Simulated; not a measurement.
**C2H4BNS: one molecule under many settings**

How do the results and run time of C2H4BNS respond when the settings are drawn wide?

Program: an electronic-structure code, Gaussian basis. Level of theory: the settings change from run to run. These are calculated values, not measurements.

### Step 1. The relaxed structure

The geometry comes from an earlier relaxation with PBE0-D4 in a triple-zeta def2 set; it is a stationary point, not always the lowest conformer.

SMILES `C=C1SB1N`, 9 atoms, charge 0, spin multiplicity 1.

Atoms are counted from 1 here; the program's logs count them from 0.

Bond lengths: C1–C2 1.322 Å, C1–H6 1.084 Å, C1–H7 1.085 Å, C2–S3 1.803 Å, C2–B4 1.490 Å, S3–B4 1.794 Å, B4–N5 1.379 Å, N5–H8 1.005 Å, N5–H9 1.005 Å. Angles: C2–C1–H6 122.7°, C2–C1–H7 119.6°, H6–C1–H7 117.6°, C1–C2–S3 135.7°, C1–C2–B4 159.1°, S3–C2–B4 65.2°, C2–S3–B4 48.9°, C2–B4–S3 65.9°, C2–B4–N5 150.7°, S3–B4–N5 143.5°, B4–N5–H8 123.0°, B4–N5–H9 122.5°, H8–N5–H9 114.6°.

Geometry (Å):

```csv
atom,x (Å),y (Å),z (Å)
C1,0.85961,0.95239,-1.49537
C2,0.57805,0.08225,-0.54031
S3,1.33431,-1.42638,0.09576
B4,-0.15376,-0.55561,0.59036
N5,-1.20954,-0.58102,1.47672
H6,1.73099,0.86097,-2.13336
H7,0.20166,1.79879,-1.66072
H8,-1.32512,-1.29957,2.16955
H9,-1.92771,0.12178,1.48028
```

### Step 2. PBE-QIDH/6-31G*

Set apart from the defaults: a grid of angular degree 47, finite nuclei, relativity set to scalar.

File in.yaml:

```yaml
crystal:
  periodic: [false, false, false]
  atoms:
    - {symbol: C, position_ang: [0.859612, 0.952388, -1.495366]}
    - {symbol: C, position_ang: [0.578052, 0.082252, -0.540309]}
    - {symbol: S, position_ang: [1.334314, -1.426379, 0.095762]}
    - {symbol: B, position_ang: [-0.153757, -0.555605, 0.590357]}
    - {symbol: N, position_ang: [-1.209538, -0.581023, 1.476716]}
    - {symbol: H, position_ang: [1.730986, 0.860970, -2.133358]}
    - {symbol: H, position_ang: [0.201659, 1.798787, -1.660722]}
    - {symbol: H, position_ang: [-1.325124, -1.299569, 2.169546]}
    - {symbol: H, position_ang: [-1.927705, 0.121777, 1.480277]}
basis:
  gaussian: {orbitals: "6-31G*", final_grid: {core_spheres: 20, valence_spheres: 16, degree: 47}, nuclear_model: gaussian}
hamiltonian: {xc: {name: PBE-QIDH}, pseudopotentials: {relativity: scalar}}
```

The run is started by

```console
> dft run in.yaml --threads 2 --pin off --events-out ev --progress --plain --max-ram 4352MiB
```

Standard output:

```text
Functional definition: PBE-QIDH
  name "PBE-QIDH"
  cite "Brémond, Sancho-García, Pérez-Jiménez & Adamo, J. Chem. Phys. 141, 031101 (2014) doi:10.1063/1.4890314"
  cite "Perdew, Burke & Ernzerhof, Phys. Rev. Lett. 77, 3865 (1996) doi:10.1103/PhysRevLett.77.3865"
  parameter a = 3^(-1/3)
  parameter c = 1/3
  exchange = (1 - a)*pbe_x + a*exact_x
  correlation = (1 - c)*pbe_c + c*(mp2_os + mp2_ss)
861 factors; integrals over basis functions are off by at most 1.1e-3 eV
mean field evaluation 1: about -15145.2104 eV, gradient 3.6e1 eV
mean field evaluation 2: about -15145.2687 eV, gradient 3.6e1 eV
mean field evaluation 4: about -15148.2247 eV, gradient 3.4e0 eV
mean field evaluation 8: about -15148.2687 eV, gradient 1.4e-1 eV
mean field evaluation 16: about -15148.2688 eV, gradient 7.3e-5 eV
mean field -15148.26878067 eV, -556.6886098243 hartree, gradient 4.4e-6 eV, S^2 0.000000; 0 other end points of the search recorded, 0 dependent functions left out
9 core orbitals not correlated: weight in the atoms' cores, before any rotation towards them, 1.000 or more for the frozen orbitals, at most 0.000 for the correlated occupied ones
reference -15148.26878926 eV, -556.6886101398 hartree; 13, 13 occupied and 65, 65 virtual orbitals, 861 factors
second order -19.15469663 eV of doubles, -0.00000000 eV of singles
Total energy: -15154.65368813 eV, -556.9232508457 hartree
Relativity: scalar
```

Run time: 3.6 s. Hardware: 2 threads of Arm Neoverse V1, shared host.

### Step 3. PBEsol/6-31++G**

Set apart from the defaults: coordinates scaled by 0.96.

File in.yaml:

```yaml
crystal:
  periodic: [false, false, false]
  atoms:
    - {symbol: C, position_ang: [0.825228, 0.914293, -1.435552]}
    - {symbol: C, position_ang: [0.554930, 0.078962, -0.518697]}
    - {symbol: S, position_ang: [1.280941, -1.369324, 0.091931]}
    - {symbol: B, position_ang: [-0.147606, -0.533380, 0.566743]}
    - {symbol: N, position_ang: [-1.161157, -0.557782, 1.417647]}
    - {symbol: H, position_ang: [1.661747, 0.826532, -2.048024]}
    - {symbol: H, position_ang: [0.193593, 1.726836, -1.594293]}
    - {symbol: H, position_ang: [-1.272119, -1.247586, 2.082764]}
    - {symbol: H, position_ang: [-1.850597, 0.116906, 1.421066]}
basis:
  gaussian: {orbitals: "6-31++G**"}
hamiltonian: {xc: {name: PBEsol}}
output: {forces: true}
```

Same command.

Standard output, cut to the lines that bear on the results:

```text
Functional definition: PBEsol
  name "PBEsol"
  cite "Perdew et al., Phys. Rev. Lett. 100, 136406 (2008) doi:10.1103/PhysRevLett.100.136406"
  cite "Perdew, Burke & Ernzerhof, Phys. Rev. Lett. 77, 3865 (1996) doi:10.1103/PhysRevLett.77.3865"
  parent pbesol
[...]
1244 factors; their error is unknown
[...]
mean field -15094.71463243 eV, -554.7205311766 hartree, gradient 6.3e-5 eV, S^2 0.000000; 0 other end points of the search recorded, 0 dependent functions left out
[...]
reference -15094.71471048 eV, -554.7205340450 hartree; 22, 22 occupied and 101, 101 virtual orbitals, 1244 factors
Total energy: -15094.71471048 eV, -554.7205340450 hartree
Atom 0 at     0.825228     0.914293    -1.435552 Å, force     0.590522     1.831355    -2.008376 eV/Å
Atom 1 at     0.554930     0.078962    -0.518697 Å, force    -0.660129    -0.761832     1.175180 eV/Å
Atom 2 at     1.280941    -1.369324     0.091931 Å, force     2.486970    -2.670080     0.184520 eV/Å
Atom 3 at    -0.147606    -0.533380     0.566743 Å, force    -0.077977     0.023662     0.044231 eV/Å
Atom 4 at    -1.161157    -0.557782     1.417647 Å, force    -0.418790    -0.035110     0.372355 eV/Å
Atom 5 at     1.661747     0.826532    -2.048024 Å, force     1.800493    -0.113535    -1.380979 eV/Å
Atom 6 at     0.193593     1.726836    -1.594293 Å, force    -1.315877     1.776227    -0.400225 eV/Å
Atom 7 at    -1.272119    -1.247586     2.082764 Å, force    -0.360659    -2.023043     1.979541 eV/Å
Atom 8 at    -1.850597     0.116906     1.421066 Å, force    -2.044552     1.972356     0.033752 eV/Å
Dipole moment:    -0.467978     0.088586     0.309774 e Å
```

Wall time 2.6 s (2 threads of Arm Neoverse V1, shared host).

Largest force 3.654 eV/Å, dipole 2.73 D.

### Step 4. RPA/cc-pVTZ-DK

File in.yaml:

```yaml
crystal:
  periodic: [false, false, false]
  atoms:
    - {symbol: C, position_ang: [0.859612, 0.952388, -1.495366]}
    - {symbol: C, position_ang: [0.578052, 0.082252, -0.540309]}
    - {symbol: S, position_ang: [1.334314, -1.426379, 0.095762]}
    - {symbol: B, position_ang: [-0.153757, -0.555605, 0.590357]}
    - {symbol: N, position_ang: [-1.209538, -0.581023, 1.476716]}
    - {symbol: H, position_ang: [1.730986, 0.860970, -2.133358]}
    - {symbol: H, position_ang: [0.201659, 1.798787, -1.660722]}
    - {symbol: H, position_ang: [-1.325124, -1.299569, 2.169546]}
    - {symbol: H, position_ang: [-1.927705, 0.121777, 1.480277]}
basis:
  gaussian: {orbitals: cc-pVTZ-DK}
hamiltonian: {xc: {name: HF}}
correlation: {method: rpa}
```

Launched as before.

Standard output:

```text
Functional definition: HF
  name "HF"
  cite "Fock, Z. Phys. 61, 126 (1930) doi:10.1007/BF01340294"
  parent pbe
  exchange = exact_x
  correlation = 0
1208 factors; integrals over basis functions are off by at most 9.7e-4 eV
mean field evaluation 1: about -15124.6255 eV, gradient 3.7e1 eV
mean field evaluation 2: about -15124.9697 eV, gradient 3.7e1 eV
mean field evaluation 4: about -15128.3782 eV, gradient 4.0e0 eV
mean field evaluation 8: about -15128.4519 eV, gradient 4.2e-1 eV
mean field evaluation 16: about -15128.4539 eV, gradient 2.6e-6 eV
mean field -15128.45386848 eV, -555.9604252324 hartree, gradient 2.6e-6 eV, S^2 0.000000; 0 other end points of the search recorded, 0 dependent functions left out; unrestricted orbitals would lower it
9 core orbitals not correlated: weight in the atoms' cores, before any rotation towards them, 1.000 or more for the frozen orbitals, at most 0.000 for the correlated occupied ones
reference -15128.45386848 eV, -555.9604252324 hartree; 13, 13 occupied and 188, 188 virtual orbitals, 1208 factors
Total energy: -15153.64484130 eV, -556.8861764084 hartree
Relativity: scalar
```

It took 4.7 s on 2 threads of Arm Neoverse V1, shared host.

### Step 5. HF/def2-TZVPP

Options: relativity set to none.

in.yaml, as its differences from that of step 4:

```diff
@@ -13,4 +13,4 @@
 basis:
-  gaussian: {orbitals: cc-pVTZ-DK}
-hamiltonian: {xc: {name: HF}}
-correlation: {method: rpa}
+  gaussian: {orbitals: def2-TZVPP}
+hamiltonian: {xc: {name: HF}, pseudopotentials: {relativity: none}}
+output: {forces: true}
```

Launched as before.

Standard output, cut to the lines that bear on the results:

```text
Functional definition: HF
  name "HF"
  cite "Fock, Z. Phys. 61, 126 (1930) doi:10.1007/BF01340294"
  parent pbe
[...]
1470 factors; their error is unknown
[...]
mean field -15097.28741158 eV, -554.8150790666 hartree, gradient 2.3e-5 eV, S^2 0.000000; 0 other end points of the search recorded, 0 dependent functions left out
[...]
reference -15097.28741158 eV, -554.8150790666 hartree; 22, 22 occupied and 200, 200 virtual orbitals, 1470 factors
Total energy: -15097.28741158 eV, -554.8150790666 hartree
Atom 0 at     0.859612     0.952388    -1.495366 Å, force    -0.173492    -0.211693     0.318441 eV/Å
Atom 1 at     0.578052     0.082252    -0.540309 Å, force     0.390543     0.582507    -0.804917 eV/Å
Atom 2 at     1.334314    -1.426379     0.095762 Å, force     0.061939    -0.026164    -0.029062 eV/Å
Atom 3 at    -0.153757    -0.555605     0.590357 Å, force    -0.299553    -0.113375     0.339923 eV/Å
Atom 4 at    -1.209538    -0.581023     1.476716 Å, force    -0.474313     0.039536     0.355814 eV/Å
Atom 5 at     1.730986     0.860970    -2.133358 Å, force    -0.319153     0.015350     0.248784 eV/Å
Atom 6 at     0.201659     1.798787    -1.660722 Å, force     0.244910    -0.296611     0.046147 eV/Å
Atom 7 at    -1.325124    -1.299569     2.169546 Å, force     0.087535     0.489813    -0.479418 eV/Å
Atom 8 at    -1.927705     0.121777     1.480277 Å, force     0.481584    -0.479363     0.004287 eV/Å
Dipole moment:    -0.497474     0.171543     0.264887 e Å
```

Run time: 4.2 s. Hardware: 2 threads of Arm Neoverse V1, shared host; peak memory 0.58 GiB.

Largest force 1.068 eV/Å, dipole 2.83 D.

### Step 6. B3LYP5/def2-SVP

Options: unrestricted orbitals.

in.yaml, as its differences from that of step 5:

```diff
@@ -13,4 +13,4 @@
 basis:
-  gaussian: {orbitals: def2-TZVPP}
-hamiltonian: {xc: {name: HF}, pseudopotentials: {relativity: none}}
-output: {forces: true}
+  gaussian: {orbitals: def2-SVP}
+magnetization: {spin_polarized: true, initial_magnetization: 0}
+hamiltonian: {xc: {name: B3LYP5}}
```

The command is unchanged.

Standard output, cut to the lines that bear on the results:

```text
Functional definition: B3LYP5
  name "B3LYP5"
  cite "Stephens, Devlin, Chabalowski & Frisch, J. Phys. Chem. 98, 11623 (1994) doi:10.1021/j100096a001"
  cite "Becke, Phys. Rev. A 38, 3098 (1988) doi:10.1103/PhysRevA.38.3098"
  cite "Lee, Yang & Parr, Phys. Rev. B 37, 785 (1988) doi:10.1103/PhysRevB.37.785"
  cite "Vosko, Wilk & Nusair, Can. J. Phys. 58, 1200 (1980) doi:10.1139/p80-159"
[...]
940 factors; integrals over basis functions are off by at most 1.4e-3 eV
[...]
mean field -15130.82138210 eV, -556.0474297529 hartree, gradient 2.7e-5 eV, S^2 0.000000; 0 other end points of the search recorded, 0 dependent functions left out
reference -15130.82160727 eV, -556.0474380279 hartree; 22, 22 occupied and 72, 72 virtual orbitals, 940 factors
Total energy: -15130.82160727 eV, -556.0474380279 hartree
```

It took 2.5 s on 2 threads of Arm Neoverse V1, shared host.

⟨S²⟩ 0.000.

### Step 7. wPBEh/def2-mTZVPP

This run has coordinates scaled by 1.05.

File in.yaml:

```yaml
crystal:
  periodic: [false, false, false]
  atoms:
    - {symbol: C, position_ang: [0.902593, 1.000007, -1.570135]}
    - {symbol: C, position_ang: [0.606955, 0.086365, -0.567325]}
    - {symbol: S, position_ang: [1.401029, -1.497698, 0.100550]}
    - {symbol: B, position_ang: [-0.161444, -0.583385, 0.619875]}
    - {symbol: N, position_ang: [-1.270015, -0.610074, 1.550552]}
    - {symbol: H, position_ang: [1.817536, 0.904019, -2.240026]}
    - {symbol: H, position_ang: [0.211742, 1.888727, -1.743758]}
    - {symbol: H, position_ang: [-1.391380, -1.364547, 2.278023]}
    - {symbol: H, position_ang: [-2.024091, 0.127866, 1.554291]}
basis:
  gaussian: {orbitals: def2-mTZVPP}
hamiltonian: {xc: {name: wPBEh}}
output: {forces: true}
```

Launched as before.

Standard output, cut to the lines that bear on the results:

```text
Functional definition: wPBEh
  name "wPBEh"
  cite "Heyd, Scuseria & Ernzerhof, J. Chem. Phys. 118, 8207 (2003) doi:10.1063/1.1564060"
  cite "Krukau, Vydrov, Izmaylov & Scuseria, J. Chem. Phys. 125, 224106 (2006) doi:10.1063/1.2404663"
  cite "Heyd & Scuseria, J. Chem. Phys. 120, 7274 (2004) doi:10.1063/1.1668634"
  cite "Ernzerhof & Perdew, J. Chem. Phys. 109, 3313 (1998) doi:10.1063/1.476928"
  cite "Perdew, Burke & Ernzerhof, Phys. Rev. Lett. 77, 3865 (1996) doi:10.1103/PhysRevLett.77.3865"
  parent pbe
[...]
1174 factors; integrals over basis functions are off by at most 1.1e-3 eV
97 factors; integrals over basis functions are off by at most 3.5e-7 eV
[...]
mean field -15134.14593925 eV, -556.1696049747 hartree, gradient 1.3e-5 eV, S^2 0.000000; 0 other end points of the search recorded, 0 dependent functions left out
[...]
reference -15134.14597435 eV, -556.1696062648 hartree; 22, 22 occupied and 106, 106 virtual orbitals, 1174 factors
Total energy: -15134.14597435 eV, -556.1696062648 hartree
Atom 0 at     0.902593     1.000007    -1.570135 Å, force    -0.327199    -1.175569     1.246765 eV/Å
Atom 1 at     0.606955     0.086365    -0.567325 Å, force     0.032555     0.691253    -0.602090 eV/Å
Atom 2 at     1.401029    -1.497698     0.100550 Å, force    -1.530782     1.498847     0.006715 eV/Å
Atom 3 at    -0.161444    -0.583385     0.619875 Å, force     0.052904     0.197987    -0.208093 eV/Å
Atom 4 at    -1.270015    -0.610074     1.550552 Å, force     0.428730     0.005337    -0.355725 eV/Å
Atom 5 at     1.817536     0.904019    -2.240026 Å, force    -1.346185     0.085082     1.032381 eV/Å
Atom 6 at     0.211742     1.888727    -1.743758 Å, force     0.973321    -1.337302     0.315505 eV/Å
Atom 7 at    -1.391380    -1.364547     2.278023 Å, force     0.260331     1.432846    -1.405992 eV/Å
Atom 8 at    -2.024091     0.127866     1.554291 Å, force     1.456326    -1.398482    -0.029466 eV/Å
Dipole moment:    -0.499090     0.149199     0.284813 e Å
```

It took 3.4 s on 2 threads of Arm Neoverse V1, shared host.

Largest force 2.142 eV/Å, dipole 2.85 D.

### Step 8. wPBEh/6-31++G**

This run has multiplicity 3, restricted open-shell orbitals, a grid of angular degree 11, finite nuclei, relativity set to scalar, the search for lower states set to off.

File in.yaml:

```yaml
crystal:
  periodic: [false, false, false]
  atoms:
    - {symbol: C, position_ang: [0.859612, 0.952388, -1.495366]}
    - {symbol: C, position_ang: [0.578052, 0.082252, -0.540309]}
    - {symbol: S, position_ang: [1.334314, -1.426379, 0.095762]}
    - {symbol: B, position_ang: [-0.153757, -0.555605, 0.590357]}
    - {symbol: N, position_ang: [-1.209538, -0.581023, 1.476716]}
    - {symbol: H, position_ang: [1.730986, 0.860970, -2.133358]}
    - {symbol: H, position_ang: [0.201659, 1.798787, -1.660722]}
    - {symbol: H, position_ang: [-1.325124, -1.299569, 2.169546]}
    - {symbol: H, position_ang: [-1.927705, 0.121777, 1.480277]}
basis:
  gaussian: {orbitals: "6-31++G**", final_grid: {core_spheres: 5, valence_spheres: 4, degree: 11}, nuclear_model: gaussian}
magnetization: {spin_polarized: false, initial_magnetization: 2}
hamiltonian: {xc: {name: wPBEh}, pseudopotentials: {relativity: scalar}}
scf: {lower_state_search: off}
```

The command is unchanged.

Standard output, cut to the lines that bear on the results:

```text
Functional definition: wPBEh
  name "wPBEh"
  cite "Heyd, Scuseria & Ernzerhof, J. Chem. Phys. 118, 8207 (2003) doi:10.1063/1.1564060"
  cite "Krukau, Vydrov, Izmaylov & Scuseria, J. Chem. Phys. 125, 224106 (2006) doi:10.1063/1.2404663"
  cite "Heyd & Scuseria, J. Chem. Phys. 120, 7274 (2004) doi:10.1063/1.1668634"
  cite "Ernzerhof & Perdew, J. Chem. Phys. 109, 3313 (1998) doi:10.1063/1.476928"
  cite "Perdew, Burke & Ernzerhof, Phys. Rev. Lett. 77, 3865 (1996) doi:10.1103/PhysRevLett.77.3865"
  parent pbe
[...]
1290 factors; their error is unknown
137 factors; integrals over basis functions are off by at most 8.6e-7 eV
[...]
mean field -15157.69510947 eV, -557.0350210184 hartree, gradient 7.7e-6 eV, S^2 2.000000; 0 other end points of the search recorded, 0 dependent functions left out
reference -15157.69518608 eV, -557.0350238336 hartree; 23, 21 occupied and 100, 102 virtual orbitals, 1290 factors
Total energy: -15157.69518608 eV, -557.0350238336 hartree
Relativity: scalar
Checks for a lower state left out: stability, starts, cluster_reference, orbital_swaps, neighbouring_geometries, increment
```

It took 1.8 s on 2 threads of Arm Neoverse V1, shared host.

### Step 9. B97/cc-pVDZ

Options: coordinates scaled by 1.05, a grid of angular degree 11.

File in.yaml:

```yaml
crystal:
  periodic: [false, false, false]
  atoms:
    - {symbol: C, position_ang: [0.902593, 1.000007, -1.570135]}
    - {symbol: C, position_ang: [0.606955, 0.086365, -0.567325]}
    - {symbol: S, position_ang: [1.401029, -1.497698, 0.100550]}
    - {symbol: B, position_ang: [-0.161444, -0.583385, 0.619875]}
    - {symbol: N, position_ang: [-1.270015, -0.610074, 1.550552]}
    - {symbol: H, position_ang: [1.817536, 0.904019, -2.240026]}
    - {symbol: H, position_ang: [0.211742, 1.888727, -1.743758]}
    - {symbol: H, position_ang: [-1.391380, -1.364547, 2.278023]}
    - {symbol: H, position_ang: [-2.024091, 0.127866, 1.554291]}
basis:
  gaussian: {orbitals: cc-pVDZ, final_grid: {core_spheres: 5, valence_spheres: 4, degree: 11}}
hamiltonian: {xc: {name: B97}}
```

Launched as before.

Standard output, cut to the lines that bear on the results:

```text
Functional definition: B97
  name "B97"
  cite "Becke, J. Chem. Phys. 107, 8554 (1997) doi:10.1063/1.475007"
[...]
      + integral(e_c_pw_opposite_spin*poly(b97_u_opposite, cos0, cos1, cos2))
896 factors; integrals over basis functions are off by at most 1.5e-3 eV
[...]
mean field -15138.43074665 eV, -556.3270687425 hartree, gradient 2.0e-5 eV, S^2 0.000000; 0 other end points of the search recorded, 0 dependent functions left out
reference -15138.43076091 eV, -556.3270692664 hartree; 22, 22 occupied and 72, 72 virtual orbitals, 896 factors
Total energy: -15138.43076091 eV, -556.3270692664 hartree
```

Wall time 1.1 s (2 threads of Arm Neoverse V1, shared host).

### Step 10. All runs side by side

| level | charge | multiplicity | geometry | functions | energy (eV) | time |
| --- | --- | --- | --- | --- | --- | --- |
| PBE-QIDH/6-31G* | 0 | 1 | relaxed | 87 | -15154.654 | 3.6 s |
| PBEsol/6-31++G** | 0 | 1 | scaled | 123 | -15094.715 | 2.6 s |
| RPA/cc-pVTZ-DK | 0 | 1 | relaxed | 210 | -15153.645 | 4.7 s |
| HF/def2-TZVPP | 0 | 1 | relaxed | 222 | -15097.287 | 4.2 s |
| B3LYP5/def2-SVP | 0 | 1 | relaxed | 94 | -15130.822 | 2.5 s |
| wPBEh/def2-mTZVPP | 0 | 1 | scaled | 128 | -15134.146 | 3.4 s |
| wPBEh/6-31++G** | 0 | 3 | relaxed | 123 | -15157.695 | 1.8 s |
| B97/cc-pVDZ | 0 | 1 | scaled | 94 | -15138.431 | 1.1 s |

### Step 11. What came out

| quantity | value |
| --- | --- |
| runs | 8 |
| quickest | B97/cc-pVDZ, 1.1 s |
| slowest | RPA/cc-pVTZ-DK, 4.7 s |
| spread of total energies, same state and geometry | 57.4 eV |

Run time spans a factor of 4, from B97/cc-pVDZ to RPA/cc-pVTZ-DK. The jobs differ in tasks and options as well as level. The totals spread over 57 eV; they can't be compared across methods or bases. Some of these runs are scalar-relativistic and others not, which shifts the totals of all-electron atoms past neon by eV; core potentials, where a basis has them, take the core out of the total altogether. At the PBE0-D4/def2-TZVP geometry and in the same state, runs without warnings or point charges leave forces up to 1.07 eV/Å (HF/def2-TZVPP), against 3.7 eV/Å where the atoms were moved.
